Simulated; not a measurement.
# TiO2: response to strain, part 2 of 2

TiO2 is deformed so: equal xx and yy strain of -3 %. What stress and forces result, by LAPW, PAW and all-electron datasets made for the crystal?

DFT PBE; a database cell (COD). «Crystal datasets» are all-electron PAW datasets made for this crystal. The steps go on from the part before.

## (5) Datasets made for this crystal

Contents of input.yaml:

```yaml
crystal:
  lattice:
    - [4.45618, 0.0, 0.0]
    - [0.0, 4.45618, 0.0]
    - [0.0, 0.0, 2.959]
  atoms:
    - { symbol: Ti, position: [0.0, 0.0, 0.0] }
    - { symbol: Ti, position: [0.5, 0.5, 0.5] }
    - { symbol: O, position: [0.306, 0.306, 0.0] }
    - { symbol: O, position: [0.194, 0.806, 0.5] }
    - { symbol: O, position: [0.694, 0.694, 0.0] }
    - { symbol: O, position: [0.806, 0.194, 0.5] }
kpoints:
  mp_grid: { grid: [7, 7, 10] }
scf:
  occupations: { method: fermi_dirac, width: 0.05 }
hamiltonian:
  xc: pbe
  pseudopotentials: { kind: all_electron, datasets: crystal }
output:
  forces: true
  stress: true
  eigenvalues: true
  efg: { contact_densities: true }
```

Launch:

```console
$ dft run input.yaml --threads 2 --pin off --max-ram 6144MiB --backend cpu --events-out ev --progress --plain --runs-dir out
```

The program printed:

```text
hamiltonian.pseudopotentials.datasets: crystal makes datasets for this crystal and solves the spheres of its atoms anew in each pass: cutoff 480.0 eV, the density's 1920.0 eV; for an error of 0.50 meV an atom under PBE, 3.0 meV for the cell; an energy difference from a run of another recipe may be off by several times the error for the cell, under r2SCAN by more, where some 0.1 meV an atom stays at smaller errors; O in spheres of 0.894 Å, 6 of its electrons in bands; Ti in spheres of 1.021 Å, 12 of its electrons in bands
Engine: dft
Pseudopotentials: kind: all_electron
Pseudopotential: Ti, paw, valence charge 12, recommended cutoff 480 eV (normal), Koelling and Harmon's equation, gaussian nucleus
Pseudopotential: O, paw, valence charge 6, recommended cutoff 480 eV (normal), Koelling and Harmon's equation, gaussian nucleus
Functional definition: PBE
  parameter kappa = 0.804
  parameter beta = 0.06672455060314922
  exchange = pbe_x(kappa = kappa, mu = beta*pi^2/3)
  correlation = pbe_c(beta = beta)
Crystal: 6 atoms, lattice volume = 58.758 Å³
Basis set: ecut = 480 eV, 1427 PW (Γ), exchange–correlation on 64×64×48 points (8 copies of the dense FFT grid, shifted against one another)
Bands: 30, of which v1, the nominal top of the filled ones, is band 24 counted from 1 (23 counted from 0)
Symmetry: 16 space group operations
Space group: P42/mnm (ITA 136), of the structure as read, at distance tolerance 3.9e-5 Å
k-points: 60 of 490
Non-local potential: Ti, projectors of the file, l = 0: 2, l = 1: 3, l = 2: 2
Non-local potential: O, projectors of the file, l = 0: 1, l = 1: 2
PAW form: soft (Blöchl's): semilocal exchange-correlation on the pseudo side does not see the compensation charge
PAW one-centre angular grid: Ti, 590 points (default); XC on its mesh's 1853 points in the sphere
PAW one-centre angular grid: O, 110 points (default); XC on its mesh's 1907 points in the sphere
Initial density: superposition of atomic densities (neutral atoms: chi_scale 0, normalization atom)
Initial wavefunctions: pseudopotential atomic-orbital guess
Functional: x = pbe(κ = 0.804, μ = 0.2195149727645171), c = pbe(β = 0.06672455060314922)
iter 1 solved again at ethr=8.31e-2 eV; its pass at ethr=1.00e-1 eV (dr2=3.99e1 eV) is discarded
SCF iter   1: F=—  HF=-54677.461176 eV  |F-HF|=—  |Δ(HF+E_count)|=         —  Δρ=2.68e-1  dr2=3.96e1  ethr=8.31e-2  ⟨swp⟩=2.0  Hψ=8454  notcnv=0
preconditioner: auto → Resta (q_TF=auto, 2.638 Å⁻¹)  ε∞=3.8  [insulator: Δε(μ)=6.365 eV  Ē_g=19.373 eV  σ=0.050 eV  W_gap=1.00  n_scr=18 (ndim 8)  ℏωp=32.1 eV  f_vac=0.000  D(μ)=0.00/eV (n_scr^D=0)  ε∞_Penn≈3.8]
iter 2 solved again at ethr=7.37e-3 eV; its pass at ethr=8.25e-2 eV (dr2=3.54e0 eV) is discarded
SCF iter   2: F=—  HF=-54668.567209 eV  |F-HF|=—  |Δ(HF+E_count)|=    8.89e0  Δρ=1.08e-1  dr2=3.58e0  ethr=7.37e-3  ⟨swp⟩=2.0  Hψ=8603  notcnv=0
SCF iter   3: F=—  HF=-54668.080696 eV  |F-HF|=—  |Δ(HF+E_count)|=   4.87e-1  Δρ=3.53e-2  dr2=5.53e-1  ethr=7.37e-3  ⟨swp⟩=3.4  Hψ=4285  notcnv=0
SCF iter   4: F=—  HF=-54668.184835 eV  |F-HF|=—  |Δ(HF+E_count)|=   1.04e-1  Δρ=3.71e-2  dr2=7.78e-1  ethr=1.15e-3  ⟨swp⟩=4.0  Hψ=4999  notcnv=0
SCF iter   5: F=—  HF=-54668.083204 eV  |F-HF|=—  |Δ(HF+E_count)|=   1.02e-1  Δρ=1.83e-2  dr2=2.03e-1  ethr=1.15e-3  ⟨swp⟩=2.1  Hψ=3605  notcnv=0
SCF iter   6: F=—  HF=-54668.061998 eV  |F-HF|=—  |Δ(HF+E_count)|=   2.12e-2  Δρ=5.19e-3  dr2=1.62e-2  ethr=4.22e-4  ⟨swp⟩=3.1  Hψ=4991  notcnv=0
SCF iter   7: F=—  HF=-54668.061940 eV  |F-HF|=—  |Δ(HF+E_count)|=   5.77e-5  Δρ=2.49e-3  dr2=3.89e-3  ethr=3.37e-5  ⟨swp⟩=2.0  Hψ=3242  notcnv=0
SCF iter   8: F=—  HF=-54668.061702 eV  |F-HF|=—  |Δ(HF+E_count)|=   2.38e-4  Δρ=1.12e-3  dr2=7.59e-4  ethr=8.11e-6  ⟨swp⟩=3.0  Hψ=3460  notcnv=0
SCF iter   9: F=—  HF=-54668.061619 eV  |F-HF|=—  |Δ(HF+E_count)|=   8.31e-5  Δρ=8.35e-5  dr2=3.59e-6  ethr=1.58e-6  ⟨swp⟩=3.2  Hψ=4347  notcnv=0
SCF iter  10: F=—  HF=-54668.061647 eV  |F-HF|=—  |Δ(HF+E_count)|=   2.78e-5  Δρ=9.38e-5  dr2=5.78e-6  ethr=7.48e-9  ⟨swp⟩=3.2  Hψ=4592  notcnv=0
SCF iter  11: F=—  HF=-54668.061646 eV  |F-HF|=—  |Δ(HF+E_count)|=   8.24e-7  Δρ=2.91e-5  dr2=5.71e-7  ethr=7.48e-9  ⟨swp⟩=3.0  Hψ=3424  notcnv=0
SCF iter  12: F=-54668.061646 eV  HF=-54668.061646 eV  |F-HF|=3.93e-10  |Δ(HF+E_count)|=   6.18e-8  Δρ=1.54e-6  dr2=7.42e-10  ethr=1.19e-9  ⟨swp⟩=3.5  Hψ=3698  notcnv=0
SCF 1 converged in 12 iterations: F = -54668.061645 eV  dr2 = 7.42e-10
  Residual-converged pass: ⟨swp⟩=4.2  Hψ=5059  notcnv=0  max |occ|·‖R‖ = 6.7e-6 eV (tolerance 6.7e-6 eV)  dr2=6.31e-10  dr2_onsite=4.18e-10  max |Δocc| = 7.1e-14
SCF converged after 12 iterations
Free energy (F): -54668.061645 eV
Harris-Foulkes:  -54668.061645 eV  (|F-HF|=3.93e-10)
Internal energy: -54668.061645 eV  (E = F + TS)
E sigma→0 (E₀):  -54668.061645 eV
Past the cutoff: the bands carry plane waves up to 1.75 times it, of which those up to 1.5 times it add -0.000146 eV an atom, each by itself; the spheres take 0.000115 eV an atom off the energy for waves past 1.75 times it
By the cutoff:   a pressure is off by up to 0.006 GPa (1.2 times the spheres' own share and the shells' term, over an atom's volume, and 0.004 GPa: a bound that held against runs at twice the plane waves)
Past the cutoffs: a stress includes 0.0016 GPa for waves and charges beyond them, in addition to the slope of what the spheres take
In the spheres:  the bands' charges fall short by 7.3e-7 e at most (sound up to 1e-3)
Fermi energy:    11.389390 eV
--- Per-component energies (eV) ---
  The terms above E_closure are by the made datasets' own strengths, without shells solved beside the bands.
--- Forces (eV/Å), atoms counted from 1 ---
  atom   1  Ti     0.00000000    -0.00000000     0.00000000
  atom   2  Ti     0.00000000     0.00000000     0.00000000
  atom   3  O     -0.33577430    -0.33577430     0.00000000
  atom   4  O      0.33577430    -0.33577430     0.00000000
  atom   5  O      0.33577430     0.33577430     0.00000000
  atom   6  O     -0.33577430     0.33577430     0.00000000
  max |Σ_I F_I| component: 5.55e-17 eV/Å
--- Stress (GPa, compression-positive) ---
       22.891835       0.000000       0.000000
        0.000000      22.891835       0.000000
        0.000000       0.000000      17.612090
  P = ⅓ Tr σ = 21.1319 GPa (211.319 kbar)
--- PAW observables at the nuclei: V_zz in 10²¹ V/m², potentials from the cell's mean, atoms counted from 1 ---
  atom   1  Ti V_zz =    +2.237435   η = 0.9429   by run symmetry: allowed
            electrostatic potential = -2528.169286 V   contact ρ = 56840.449535 e/Å³
  atom   2  Ti V_zz =    +2.237435   η = 0.9429   by run symmetry: allowed
            electrostatic potential = -2528.169286 V   contact ρ = 56840.449535 e/Å³
  atom   3  O  V_zz =    -1.905323   η = 0.7961   by run symmetry: allowed
            electrostatic potential = -625.849102 V   contact ρ = 2157.844486 e/Å³
  atom   4  O  V_zz =    -1.905323   η = 0.7961   by run symmetry: allowed
            electrostatic potential = -625.849102 V   contact ρ = 2157.844486 e/Å³
  atom   5  O  V_zz =    -1.905323   η = 0.7961   by run symmetry: allowed
            electrostatic potential = -625.849102 V   contact ρ = 2157.844486 e/Å³
  atom   6  O  V_zz =    -1.905323   η = 0.7961   by run symmetry: allowed
            electrostatic potential = -625.849102 V   contact ρ = 2157.844486 e/Å³
--- Band table (eV; the first three rows and the last of 60) ---
  k-point 0: bands = ["-46.3061", "-46.2810", "-22.6999", "-22.6999", "-22.4849", "-22.4849", "-22.4541", "-22.4046", "-8.1310", "-6.8740", "-5.9117", "-5.9117", "4.3391", "4.6846", "5.0742", "6.2205", "6.2205", "7.8167", "7.8167", "8.1718", "9.6205", "9.9899", "9.9899", "10.4115", "12.4420", "12.8715", "12.9128"]
  k-point 1: bands = ["-46.3014", "-46.2775", "-22.6871", "-22.6871", "-22.5019", "-22.4835", "-22.4835", "-22.4557", "-8.0154", "-6.8058", "-5.9729", "-5.9729", "4.4874", "4.7984", "5.1917", "6.1484", "6.1484", "7.8769", "8.0023", "8.0023", "9.1983", "9.7739", "9.7739", "10.3361", "12.7021", "12.8556", "12.9520"]
  k-point 2: bands = ["-46.2889", "-46.2685", "-22.6521", "-22.6521", "-22.6248", "-22.5874", "-22.4808", "-22.4808", "-7.7006", "-6.6380", "-6.1315", "-6.1315", "4.8932", "5.0996", "5.5389", "6.0696", "6.0696", "7.2113", "8.3213", "8.3738", "8.3738", "9.2495", "9.2495", "10.0445", "12.7869", "13.0904", "13.1763"]
  k-point 59: bands = ["-46.2503", "-46.2503", "-22.9286", "-22.9254", "-22.5349", "-22.5309", "-22.5043", "-22.5038", "-6.7422", "-6.6484", "-6.3876", "-6.2905", "5.1655", "5.3271", "5.6732", "5.7706", "6.6240", "6.7657", "7.7788", "7.7884", "8.9218", "8.9858", "9.6674", "9.7179", "12.9516", "13.1904", "13.6445"]
```

Wall time 14 s (2 threads of Intel Xeon Platinum 8488C (Sapphire Rapids), shared host); peak memory 0.9 GiB.

In short: pressure 21.13 GPa; gap on the k mesh 2.03 eV; largest force 0.475 eV/Å; Vzz Ti1 2.24 (η = 0.94), O3 -1.91 (η = 0.80) (10²¹ V/m²).

## (6) Side by side

Stress (GPa, compression positive):

| method | xx | yy | zz | yz | xz | xy |
| --- | --- | --- | --- | --- | --- | --- |
| LAPW | 22.89 | 22.89 | 17.61 | 0.00 | 0.00 | 0.00 |
| PAW | 22.92 | 22.92 | 17.66 | 0.00 | 0.00 | 0.00 |
| crystal datasets | 22.89 | 22.89 | 17.61 | 0.00 | 0.00 | 0.00 |

Forces (eV/Å):

| atom | LAPW x | LAPW y | LAPW z | PAW x | PAW y | PAW z | crystal datasets x | crystal datasets y | crystal datasets z |
| --- | --- | --- | --- | --- | --- | --- | --- | --- | --- |
| Ti1 | 0.000 | 0.000 | 0.000 | 0.000 | 0.000 | 0.000 | 0.000 | 0.000 | 0.000 |
| Ti2 | 0.000 | 0.000 | 0.000 | 0.000 | 0.000 | 0.000 | 0.000 | 0.000 | 0.000 |
| O3 | -0.336 | -0.336 | 0.000 | -0.335 | -0.335 | 0.000 | -0.336 | -0.336 | 0.000 |
| O4 | 0.336 | -0.336 | 0.000 | 0.335 | -0.335 | 0.000 | 0.336 | -0.336 | 0.000 |
| O5 | 0.336 | 0.336 | 0.000 | 0.335 | 0.335 | 0.000 | 0.336 | 0.336 | 0.000 |
| O6 | -0.336 | 0.336 | 0.000 | -0.335 | 0.335 | 0.000 | -0.336 | 0.336 | 0.000 |

| method | pressure (GPa) | gap on the k mesh (eV) | largest force (eV/Å) | Vzz Ti1 (10²¹ V/m²) | Vzz O3 (10²¹ V/m²) | SCF cycles, all passes |
| --- | --- | --- | --- | --- | --- | --- |
| LAPW | 21.13 | 2.03 | 0.475 | – | – | 11 |
| PAW | 21.17 | 2.04 | 0.474 | 2.35 | -1.99 | 6 |
| crystal datasets | 21.13 | 2.03 | 0.475 | 2.24 | -1.91 | 12 |

## (7) Outcome

What follows sums up all 2 parts.

```
                                 quantity                                              value
                                 pressure  LAPW 21.13, PAW 21.17, crystal datasets 21.13 GPa
largest shear or deviatoric stress (LAPW)                                           3.52 GPa
```

What this shows: The largest part of the stress beyond the pressure is 3.52 GPa in size, in the zz component; the atoms are carried along and not relaxed. No run of the undeformed cell stands beside it, so the pressure holds what the given cell had before the change. PAW: stress within 0.05 GPa of LAPW, forces within 1 meV/Å. Crystal datasets: stress within 0.01 GPa of LAPW, forces within 1 meV/Å.
